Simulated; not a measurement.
Geometry optimisation, DFT PBE, scalar-relativistic, plane waves, PAW.

Input:

```yaml
crystal:
  lattice:
    - [0.163812, 6.09545, 6.087885]
    - [0.163812, -6.09545, 6.087885]
    - [6.945, 0.0, 0.0]
  atoms:
    - { symbol: Si, position: [0.1713411, 0.8958454, 0.6451349] }
    - { symbol: Si, position: [0.3482234, 0.0763703, 0.1013785] }
    - { symbol: Si, position: [0.3276422, 0.6036145, 0.856526] }
    - { symbol: Si, position: [0.144665, 0.4185959, 0.3996682] }
    - { symbol: Si, position: [0.3722531, 0.1804148, 0.5135851] }
    - { symbol: Si, position: [0.5719438, 0.3814881, 0.7361818] }
    - { symbol: Si, position: [0.1290785, 0.3158471, 0.9878074] }
    - { symbol: Si, position: [0.9295307, 0.1192559, 0.7568257] }
    - { symbol: O, position: [0.7543134, 0.2485848, 0.2439804] }
    - { symbol: O, position: [0.5048898, -0.0014542, -0.0068377] }
    - { symbol: O, position: [0.0214195, 0.7351341, 0.1291869] }
    - { symbol: O, position: [0.4854879, 0.7661191, 0.3698643] }
    - { symbol: O, position: [0.5843525, 0.3430043, 0.9650644] }
    - { symbol: O, position: [0.3986998, 0.1675932, 0.2917977] }
    - { symbol: O, position: [0.9183252, 0.1527122, 0.5373928] }
    - { symbol: O, position: [0.0963288, 0.3335399, 0.21618] }
    - { symbol: O, position: [0.3142297, 0.0086342, 0.5849072] }
    - { symbol: O, position: [0.2453163, 0.9384588, 0.1551225] }
    - { symbol: F, position: [0.1926862, 0.4811357, 0.9099918] }
    - { symbol: O, position: [0.2684681, 0.5660673, 0.341589] }
    - { symbol: O, position: [0.2724339, 0.199613, 0.9514442] }
    - { symbol: O, position: [0.0604973, 0.9805312, 0.7988519] }
    - { symbol: O, position: [0.2300694, 0.3013338, 0.5422766] }
    - { symbol: O, position: [0.4512721, 0.5236733, 0.6997311] }
    - { symbol: Si, position: [0.6672961, 0.4050815, 0.1428145] }
    - { symbol: Si, position: [0.856078, 0.5739918, 0.6048519] }
    - { symbol: Si, position: [0.8272749, 0.0979602, 0.3478956] }
    - { symbol: Si, position: [0.6450007, 0.9249777, 0.9051986] }
    - { symbol: Si, position: [0.8668892, 0.680073, 0.0163221] }
    - { symbol: Si, position: [0.0744526, 0.8808596, 0.2399778] }
    - { symbol: Si, position: [0.6339817, 0.8178422, 0.4946309] }
    - { symbol: Si, position: [0.4289537, 0.6164377, 0.2658718] }
    - { symbol: O, position: [0.2446052, 0.7462467, 0.7509983] }
    - { symbol: O, position: [-0.0066491, 0.49734, 0.4984339] }
    - { symbol: O, position: [0.5138984, 0.2324287, 0.6198563] }
    - { symbol: O, position: [0.0768594, 0.8449314, 0.4584357] }
    - { symbol: O, position: [0.9031956, 0.6686566, 0.784195] }
    - { symbol: O, position: [0.4235744, 0.6521372, 0.0374667] }
    - { symbol: O, position: [0.5956301, 0.8239038, 0.7109547] }
    - { symbol: O, position: [0.8086174, 0.5150652, 0.0947751] }
    - { symbol: O, position: [0.7334684, 0.4400094, 0.6583159] }
    - { symbol: O, position: [0.6803462, 0.9839739, 0.415211] }
    - { symbol: O, position: [0.7623013, 0.0624316, 0.8505226] }
    - { symbol: O, position: [0.7649848, 0.6940649, 0.4520081] }
    - { symbol: O, position: [0.5505889, 0.4766558, 0.2920472] }
    - { symbol: O, position: [0.7267377, 0.7968333, 0.0468156] }
    - { symbol: O, position: [0.9433094, 0.0254761, 0.1951834] }
total_charge: 1
basis:
  ecutwfc: 420.0
kpoints:
  mp_grid: { grid: [1, 1, 2] }
hamiltonian:
  xc: pbe
  pseudopotentials: { kind: paw, paw: { folder: soft_1 } }
scf:
  occupations: { method: gaussian, width: 0.02 }
  lower_state_search: "off"
relax:
  f_tol: 0.03
  max_steps: 60
  adjacent_minimum: "off"
output:
  write_density: true
  write_potential: true
  elf: true
  volumetric_format: npy
```

Command:

```bash
$ dft run input.yaml --threads 2 --pin off --max-ram 5120MiB --backend cpu --events-out ev --progress --plain --runs-dir out
```

Question: Where does it end, and by what steps?

Answer: The forces met the threshold. Limits of this set-up: coarse k mesh, charged cell in a uniform background, uncorrected. After 11 steps the energy has fallen by 4.725 eV; Si7 moved furthest, 0.34 Å. Joined: Si7–Si8 (2.93 → 2.43 Å).

| step | energy less start (eV) | largest force component (eV/Å) | accepted |
| --- | --- | --- | --- |
| 0 | 0.0000 | 7.020 | yes |
| 1 | -2.9389 | 3.954 | yes |
| 2 | -4.5784 | 0.713 | yes |
| 3 | -4.6488 | 0.647 | yes |
| 4 | -4.6818 | 0.231 | yes |
| 5 | -4.7166 | 0.162 | yes |
| 6 | -4.7243 | 0.084 | yes |
| 7 | -4.7251 | 0.037 | yes |
| 8 | -4.7250 | 0.039 | no |
| 9 | -4.7251 | 0.037 | yes |
| 10 | -4.7250 | 0.039 | no |
| 11 | -4.7252 | 0.004 | yes |

```xyz
47
Lattice="0.1638 6.0954 6.0879 0.1638 -6.0954 6.0879 6.9450 0.0000 0.0000" Properties=species:S:1:pos:R:3
Si 4.680 -4.419 6.475
Si 0.760 1.724 2.620
Si 6.007 -1.666 5.700
Si 2.810 -1.706 3.432
Si 3.637 1.177 3.296
Si 5.305 1.190 5.764
Si 6.841 -1.102 2.385
Si 5.572 4.956 6.510
O 1.945 3.052 6.158
O -0.006 3.030 3.060
O 0.985 -4.330 4.564
O 2.801 -1.771 7.636
O 6.894 1.400 5.539
O 2.067 1.479 3.533
O 3.982 4.647 6.665
O 1.423 -1.576 2.571
O 4.154 1.878 1.943
O 1.303 -4.187 7.149
F 6.258 -1.809 3.969
O 2.519 -1.874 5.007
O 6.693 0.446 2.817
O 5.756 -5.626 6.284
O 3.806 -0.441 3.176
O 5.009 -0.429 5.827
Si 1.235 1.673 6.492
Si 4.415 1.695 8.690
Si 2.644 4.419 5.755
Si 6.491 -1.702 9.666
Si 0.335 1.111 9.417
Si 1.792 -4.947 5.821
Si 3.593 -1.111 8.888
Si 2.043 -1.147 6.355
O 5.357 -3.063 5.957
O 3.588 -3.012 2.991
O 4.478 1.799 4.526
O 3.377 -4.716 5.571
O 5.703 1.428 9.637
O 0.436 -1.421 6.448
O 5.184 -1.392 8.752
O 0.769 1.810 8.036
O 4.870 1.881 7.145
O 3.113 -1.770 10.268
O 6.087 4.195 5.182
O 3.344 0.496 8.886
O 2.284 0.454 6.269
O 0.595 -0.492 9.385
O 1.580 5.634 6.051
```

The run took 86 s on 2 threads of Arm Neoverse V1 (shared host), peak memory 1.1 GiB.
